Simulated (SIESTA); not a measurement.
Crystal: ZrB.

```xyz
2
Lattice="0.0000 2.3250 2.3250 2.3250 0.0000 2.3250 2.3250 2.3250 0.0000" Properties=species:S:1:pos:R:3 pbc="T T T"
Zr    0.0000    0.0000    0.0000
B     2.3250    2.3250    2.3250
```

Base run:

| Item | Value |
| --- | --- |
| Program | SIESTA 5.4.2 |
| Functional | PBEsol |
| Potentials or basis | PseudoDojo 0.4 standard (PBEsol files) |
| Basis | DZP (energy shift 0.003 Ry; two zetas on semicore shells) |
| Grid cutoff | 800 Ry |
| Energy shift | 0.003 Ry |
| k mesh | 10 × 10 × 10 |
| Occupations | fermi-dirac, width 0.05 eV |
| Spin | no spin polarisation |

Its results: band gap on the k mesh none (metal or under the smearing width); pressure 30.4 GPa.

**Question.** After a change of settings the same cell gave: band gap on the k mesh none (metal or under the smearing width); pressure 31.3 GPa. Which change was it?
A. functional from PBEsol to PW91; potentials or basis from PseudoDojo 0.4 standard (PBEsol files) to PseudoDojo 0.4 standard (PBE files)
B. functional from PBEsol to WC
C. functional from PBEsol to LDA; potentials or basis from PseudoDojo 0.4 standard (PBEsol files) to PseudoDojo 0.4 standard (LDA files)
D. functional from PBEsol to revPBE; potentials or basis from PseudoDojo 0.4 standard (PBEsol files) to PseudoDojo 0.4 standard (PBE files)

**Answer.** B.

Caveats: the pressure on the cell as given is tens of GPa; the basis of atomic orbitals isn't converged, which shifts pressures, moduli and gaps; the potentials were made for another functional, which shifts forces and pressure (some runs).

Runs at the PBE level aren't shown here.

Timing: 8 timed runs behind this (inputs of 2 atoms) took 68 to 73 s of wall time each (median 72 s), on one thread of Arm Neoverse V2. For example: LDA band structure, 70 s; WC band structure, 70 s; revPBE band structure, 72 s; PBEsol band structure, 72 s; PW91 band structure, 73 s. Each time covers all that its run computed. The hosts were shared with other jobs.
